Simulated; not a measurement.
# Rh(C5H4Cl)(CO)2 (C₇H₄ClO₂Rh): single points with varied inputs

How do the results and run time of Rh(C5H4Cl)(CO)2 (C₇H₄ClO₂Rh) respond when the settings are drawn wide?

Program: an electronic-structure code, Gaussian basis. Level of theory: the settings change from run to run. These are calculated values, not measurements.

2 further runs of the same task are left out: 2 set aside as unsound or not needed.

## (1) The relaxed structure

The structure was relaxed beforehand with PBE-D4/def2-SVP. Rh takes a core potential in def2 sets; no spin-orbit term is included.

15 atoms, charge 0, spin multiplicity 1.

Atoms are counted from 1 here; the program's logs count them from 0.

Bond lengths: Rh1–C2 2.271 Å, Rh1–C4 2.331 Å, Rh1–C5 2.288 Å, Rh1–C6 2.280 Å, Rh1–C7 2.329 Å, Rh1–C12 1.853 Å, Rh1–C14 1.856 Å, C2–Cl3 1.730 Å, C2–C4 1.445 Å, C2–C7 1.443 Å, C4–C5 1.420 Å, C4–H8 1.095 Å, C5–C6 1.454 Å, C5–H9 1.097 Å, C6–C7 1.422 Å, C6–H10 1.097 Å, C7–H11 1.095 Å, C12–O13 1.163 Å and more. Angles: C2–Rh1–C4 36.6°, C2–Rh1–C5 60.3°, C2–Rh1–C6 60.4°, C2–Rh1–C7 36.5°, C2–Rh1–C12 166.8°, C2–Rh1–C14 102.9°, C4–Rh1–C5 35.8°, C4–Rh1–C6 60.8°, C4–Rh1–C7 61.1°, C4–Rh1–C12 136.3°, C4–Rh1–C14 118.0°, C5–Rh1–C6 37.1°, C5–Rh1–C7 60.9°, C5–Rh1–C12 107.8°, C5–Rh1–C14 152.8°, C6–Rh1–C7 35.9°, C6–Rh1–C12 106.9°, C6–Rh1–C14 155.1° and more.

As a file:

```xyz
15
charge 0, multiplicity 1
Rh    0.0452   -0.0106   -0.8562
C    -1.1520   -0.0228    1.0741
Cl   -2.8774   -0.0711    1.1947
C    -0.3611    1.1865    1.1027
C     0.9966    0.7717    1.0720
C     1.0394   -0.6820    1.0824
C    -0.2920   -1.1798    1.1300
H    -0.7531    2.2085    1.1279
H     1.8701    1.4347    1.0687
H     1.9513   -1.2913    1.0932
H    -0.6202   -2.2229    1.1814
C     1.3547   -0.0315   -2.1669
O     2.1877   -0.0452   -2.9786
C    -1.2744   -0.0190   -2.1613
O    -2.1149   -0.0253   -2.9639
```

## (2) revPBE/def2-mTZVP

This run has D3(BJ) with three-body dispersion, the search for lower states set to light.

Contents of in.yaml:

```yaml
crystal:
  periodic: [false, false, false]
  atoms:
    - {symbol: Rh, position_ang: [0.045176, -0.010579, -0.856239]}
    - {symbol: C, position_ang: [-1.152048, -0.022810, 1.074087]}
    - {symbol: Cl, position_ang: [-2.877371, -0.071067, 1.194744]}
    - {symbol: C, position_ang: [-0.361067, 1.186539, 1.102667]}
    - {symbol: C, position_ang: [0.996557, 0.771665, 1.072037]}
    - {symbol: C, position_ang: [1.039409, -0.682031, 1.082385]}
    - {symbol: C, position_ang: [-0.291960, -1.179799, 1.129998]}
    - {symbol: H, position_ang: [-0.753082, 2.208466, 1.127862]}
    - {symbol: H, position_ang: [1.870081, 1.434722, 1.068666]}
    - {symbol: H, position_ang: [1.951348, -1.291261, 1.093163]}
    - {symbol: H, position_ang: [-0.620226, -2.222881, 1.181393]}
    - {symbol: C, position_ang: [1.354746, -0.031532, -2.166924]}
    - {symbol: O, position_ang: [2.187679, -0.045167, -2.978567]}
    - {symbol: C, position_ang: [-1.274379, -0.018983, -2.161333]}
    - {symbol: O, position_ang: [-2.114855, -0.025251, -2.963940]}
basis:
  gaussian: {orbitals: def2-mTZVP}
hamiltonian: {xc: {name: revPBE}, dispersion: d3bjatm}
scf: {lower_state_search: light}
output: {forces: true}
```

Started as:

```bash
dft run in.yaml --threads 4 --pin off --events-out ev --progress --plain --max-ram 9574MiB
```

The log of the run, cut to the lines that bear on the results:

```text
Functional definition: revPBE
  name "revPBE"
  cite "Zhang & Yang, Phys. Rev. Lett. 80, 890 (1998) doi:10.1103/PhysRevLett.80.890"
  cite "Perdew, Burke & Ernzerhof, Phys. Rev. Lett. 77, 3865 (1996) doi:10.1103/PhysRevLett.77.3865"
[...]
2337 factors; their error is unknown
[...]
mean field -26951.69615740 eV, -990.4565652685 hartree, gradient 3.0e-5 eV, S^2 0.000000; 0 other end points of the search recorded, 0 dependent functions left out
[...]
reference -26951.69623320 eV, -990.4565680541 hartree; 48, 48 occupied and 200, 200 virtual orbitals, 2337 factors
Total energy: -26952.97415982 eV, -990.5035309914 hartree
Atom 0 at     0.045176    -0.010579    -0.856239 Å, force     0.015372     0.004083     0.014782 eV/Å
Atom 1 at    -1.152048    -0.022810     1.074087 Å, force     0.454470     0.005902     0.021517 eV/Å
Atom 2 at    -2.877371    -0.071067     1.194744 Å, force    -0.450273    -0.012484     0.052083 eV/Å
Atom 3 at    -0.361067     1.186539     1.102667 Å, force    -0.047066     0.248163     0.099833 eV/Å
Atom 4 at     0.996557     0.771665     1.072037 Å, force     0.184734     0.248017     0.108782 eV/Å
Atom 5 at     1.039409    -0.682031     1.082385 Å, force     0.205908    -0.230757     0.111866 eV/Å
Atom 6 at    -0.291960    -1.179799     1.129998 Å, force    -0.043318    -0.245221     0.105296 eV/Å
Atom 7 at    -0.753082     2.208466     1.127862 Å, force     0.121915    -0.317540    -0.034855 eV/Å
Atom 8 at     1.870081     1.434722     1.068666 Å, force    -0.266197    -0.198982    -0.025012 eV/Å
Atom 9 at     1.951348    -1.291261     1.093163 Å, force    -0.277895     0.181674    -0.027988 eV/Å
Atom 10 at    -0.620226    -2.222881     1.181393 Å, force     0.102251     0.323732    -0.042486 eV/Å
Atom 11 at     1.354746    -0.031532    -2.166924 Å, force     0.038127    -0.001868     0.002108 eV/Å
Atom 12 at     2.187679    -0.045167    -2.978567 Å, force     0.172899    -0.002948    -0.190094 eV/Å
Atom 13 at    -1.274379    -0.018983    -2.161333 Å, force    -0.042610    -0.000420    -0.018783 eV/Å
Atom 14 at    -2.114855    -0.025251    -2.963940 Å, force    -0.168317    -0.001351    -0.177051 eV/Å
Dipole moment:     0.261505     0.016401     0.554142 e Å
```

Wall time 6.5 s (4 threads of Arm Neoverse V1, shared host).

Largest force 0.455 eV/Å, dipole 2.94 D.

## (3) BHLYP/ANO-RCC-VTZP

This run has a grid of angular degree 23, D3(BJ) dispersion.

in.yaml, as its differences from that of step 2:

```diff
@@ -19,5 +19,3 @@
 basis:
-  gaussian: {orbitals: def2-mTZVP}
-hamiltonian: {xc: {name: revPBE}, dispersion: d3bjatm}
-scf: {lower_state_search: light}
-output: {forces: true}
+  gaussian: {orbitals: ANO-RCC-VTZP, final_grid: {core_spheres: 8, valence_spheres: 7, degree: 23}}
+hamiltonian: {xc: {name: BHLYP}, dispersion: d3bj}
```

Launched as before.

The log of the run:

```text
Functional definition: BHLYP
  name "BHLYP"
  cite "Becke, J. Chem. Phys. 98, 1372 (1993) doi:10.1063/1.464304"
  cite "Becke, Phys. Rev. A 38, 3098 (1988) doi:10.1103/PhysRevA.38.3098"
  cite "Lee, Yang & Parr, Phys. Rev. B 37, 785 (1988) doi:10.1103/PhysRevB.37.785"
  parameter a = 0.5
  exchange = (1 - a)*b88_x + a*exact_x
  correlation = lyp_c
3713 factors; their error is unknown
mean field evaluation 1: about -154141.8963 eV, gradient 7.3e1 eV
mean field evaluation 2: about -154111.9786 eV, gradient 1.6e2 eV
mean field evaluation 4: about -154152.1216 eV, gradient 1.4e1 eV
mean field evaluation 8: about -154152.4364 eV, gradient 3.9e-1 eV
mean field evaluation 16: about -154153.0884 eV, gradient 2.4e-3 eV
mean field -154153.08840501 eV, -5665.0215101678 hartree, gradient 6.3e-5 eV, S^2 0.000000; 0 other end points of the search recorded, 0 dependent functions left out
reference -154153.08866373 eV, -5665.0215196759 hartree; 62, 62 occupied and 366, 366 virtual orbitals, 3713 factors
Total energy: -154153.90615885 eV, -5665.0515620674 hartree
Relativity: scalar
```

Run time: 39 s. Hardware: 4 threads of Arm Neoverse V1, shared host; peak memory 2.4 GiB.

## (4) wPBEh/def2-TZVPP

Options: charge -1, multiplicity 2, coordinates scaled by 1.05, a grid of angular degree 23.

Contents of in.yaml:

```yaml
crystal:
  periodic: [false, false, false]
  atoms:
    - {symbol: Rh, position_ang: [0.047435, -0.011108, -0.899051]}
    - {symbol: C, position_ang: [-1.209651, -0.023951, 1.127791]}
    - {symbol: Cl, position_ang: [-3.021239, -0.074621, 1.254481]}
    - {symbol: C, position_ang: [-0.379120, 1.245866, 1.157800]}
    - {symbol: C, position_ang: [1.046385, 0.810248, 1.125639]}
    - {symbol: C, position_ang: [1.091380, -0.716132, 1.136504]}
    - {symbol: C, position_ang: [-0.306558, -1.238789, 1.186498]}
    - {symbol: H, position_ang: [-0.790736, 2.318890, 1.184255]}
    - {symbol: H, position_ang: [1.963585, 1.506458, 1.122099]}
    - {symbol: H, position_ang: [2.048916, -1.355824, 1.147821]}
    - {symbol: H, position_ang: [-0.651238, -2.334025, 1.240463]}
    - {symbol: C, position_ang: [1.422484, -0.033109, -2.275271]}
    - {symbol: O, position_ang: [2.297063, -0.047426, -3.127495]}
    - {symbol: C, position_ang: [-1.338098, -0.019933, -2.269399]}
    - {symbol: O, position_ang: [-2.220597, -0.026514, -3.112137]}
basis:
  gaussian: {orbitals: def2-TZVPP, final_grid: {core_spheres: 8, valence_spheres: 7, degree: 23}}
total_charge: -1
magnetization: {spin_polarized: true, initial_magnetization: 1}
hamiltonian: {xc: {name: wPBEh}}
```

The command is unchanged.

The log of the run, cut to the lines that bear on the results:

```text
Functional definition: wPBEh
  name "wPBEh"
  cite "Heyd, Scuseria & Ernzerhof, J. Chem. Phys. 118, 8207 (2003) doi:10.1063/1.1564060"
  cite "Krukau, Vydrov, Izmaylov & Scuseria, J. Chem. Phys. 125, 224106 (2006) doi:10.1063/1.2404663"
  cite "Heyd & Scuseria, J. Chem. Phys. 120, 7274 (2004) doi:10.1063/1.1668634"
  cite "Ernzerhof & Perdew, J. Chem. Phys. 109, 3313 (1998) doi:10.1063/1.476928"
  cite "Perdew, Burke & Ernzerhof, Phys. Rev. Lett. 77, 3865 (1996) doi:10.1103/PhysRevLett.77.3865"
  parent pbe
[...]
2504 factors; their error is unknown
153 factors; integrals over basis functions are off by at most 2.9e-7 eV
[...]
mean field -26938.74864714 eV, -989.9807530429 hartree, gradient 6.7e-5 eV, S^2 0.760543; 0 other end points of the search recorded, 0 dependent functions left out
reference -26938.74871293 eV, -989.9807554603 hartree; 49, 48 occupied and 384, 385 virtual orbitals, 2504 factors
Total energy: -26938.74871293 eV, -989.9807554603 hartree
```

Run time: 44 s. Hardware: 4 threads of Arm Neoverse V1, shared host; peak memory 2 GiB.

⟨S²⟩ 0.761.

## (5) PBE/cc-pVTZ-DK

Set apart from the defaults: charge +1, multiplicity 2, D4 dispersion.

Contents of in.yaml:

```yaml
crystal:
  periodic: [false, false, false]
  atoms:
    - {symbol: Rh, position_ang: [0.045176, -0.010579, -0.856239]}
    - {symbol: C, position_ang: [-1.152048, -0.022810, 1.074087]}
    - {symbol: Cl, position_ang: [-2.877371, -0.071067, 1.194744]}
    - {symbol: C, position_ang: [-0.361067, 1.186539, 1.102667]}
    - {symbol: C, position_ang: [0.996557, 0.771665, 1.072037]}
    - {symbol: C, position_ang: [1.039409, -0.682031, 1.082385]}
    - {symbol: C, position_ang: [-0.291960, -1.179799, 1.129998]}
    - {symbol: H, position_ang: [-0.753082, 2.208466, 1.127862]}
    - {symbol: H, position_ang: [1.870081, 1.434722, 1.068666]}
    - {symbol: H, position_ang: [1.951348, -1.291261, 1.093163]}
    - {symbol: H, position_ang: [-0.620226, -2.222881, 1.181393]}
    - {symbol: C, position_ang: [1.354746, -0.031532, -2.166924]}
    - {symbol: O, position_ang: [2.187679, -0.045167, -2.978567]}
    - {symbol: C, position_ang: [-1.274379, -0.018983, -2.161333]}
    - {symbol: O, position_ang: [-2.114855, -0.025251, -2.963940]}
basis:
  gaussian: {orbitals: cc-pVTZ-DK}
total_charge: 1
magnetization: {spin_polarized: true, initial_magnetization: 1}
hamiltonian: {xc: {name: PBE}, dispersion: d4}
```

Same command.

The log of the run:

```text
Functional definition: PBE
  name "PBE"
  cite "Perdew, Burke & Ernzerhof, Phys. Rev. Lett. 77, 3865 (1996) doi:10.1103/PhysRevLett.77.3865"
  parent pbe
  parameter kappa = 0.804
  parameter beta = 0.06672455060314922
  exchange = pbe_x(kappa = kappa, mu = beta*pi^2/3)
  correlation = pbe_c(beta = beta)
2593 factors; their error is unknown
mean field evaluation 1: about -154082.3097 eV, gradient 9.5e1 eV
mean field evaluation 2: about -152956.2619 eV, gradient 4.8e2 eV
mean field evaluation 4: about -154096.3944 eV, gradient 8.4e1 eV
mean field evaluation 8: about -154125.7697 eV, gradient 3.9e0 eV
mean field evaluation 16: about -154125.7801 eV, gradient 6.0e-2 eV
mean field evaluation 32: about -154121.3563 eV, gradient 1.8e1 eV
mean field -154125.78008037 eV, -5664.0179477477 hartree, gradient 3.0e-5 eV, S^2 0.752472; 4 other end points of the search recorded, 0 dependent functions left out
reference -154125.78014230 eV, -5664.0179500235 hartree; 62, 61 occupied and 375, 376 virtual orbitals, 2593 factors
Total energy: -154126.35522783 eV, -5664.0390840268 hartree
Relativity: scalar
```

Wall time 42 s (4 threads of Arm Neoverse V1, shared host); peak memory 1.9 GiB.

⟨S²⟩ 0.752.

## (6) All runs side by side

| level | charge | multiplicity | geometry | functions | energy (eV) | time |
| --- | --- | --- | --- | --- | --- | --- |
| revPBE/def2-mTZVP | 0 | 1 | relaxed | 248 | -26952.974 | 6.5 s |
| BHLYP/ANO-RCC-VTZP | 0 | 1 | relaxed | 428 | -154153.906 | 39 s |
| wPBEh/def2-TZVPP | -1 | 2 | scaled | 433 | -26938.749 | 44 s |
| PBE/cc-pVTZ-DK | 1 | 2 | relaxed | 437 | -154126.355 | 42 s |

## (7) Results

```
                                         quantity                     value
                                             runs                         4
                                         quickest  revPBE/def2-mTZVP, 6.5 s
                                          slowest    wPBEh/def2-TZVPP, 44 s
spread of total energies, same state and geometry               127200.9 eV
```

wPBEh/def2-TZVPP took 7 times as long as revPBE/def2-mTZVP. The jobs differ in tasks and options as well as level. The totals spread over 127201 eV; they can't be compared across methods or bases. Some of these runs are scalar-relativistic and others not, which shifts the totals of all-electron atoms past neon by eV; core potentials, where a basis has them, take the core out of the total altogether. At the PBE-D4/def2-SVP geometry and in the same state, runs without warnings or point charges leave forces up to 0.46 eV/Å (revPBE/def2-mTZVP).
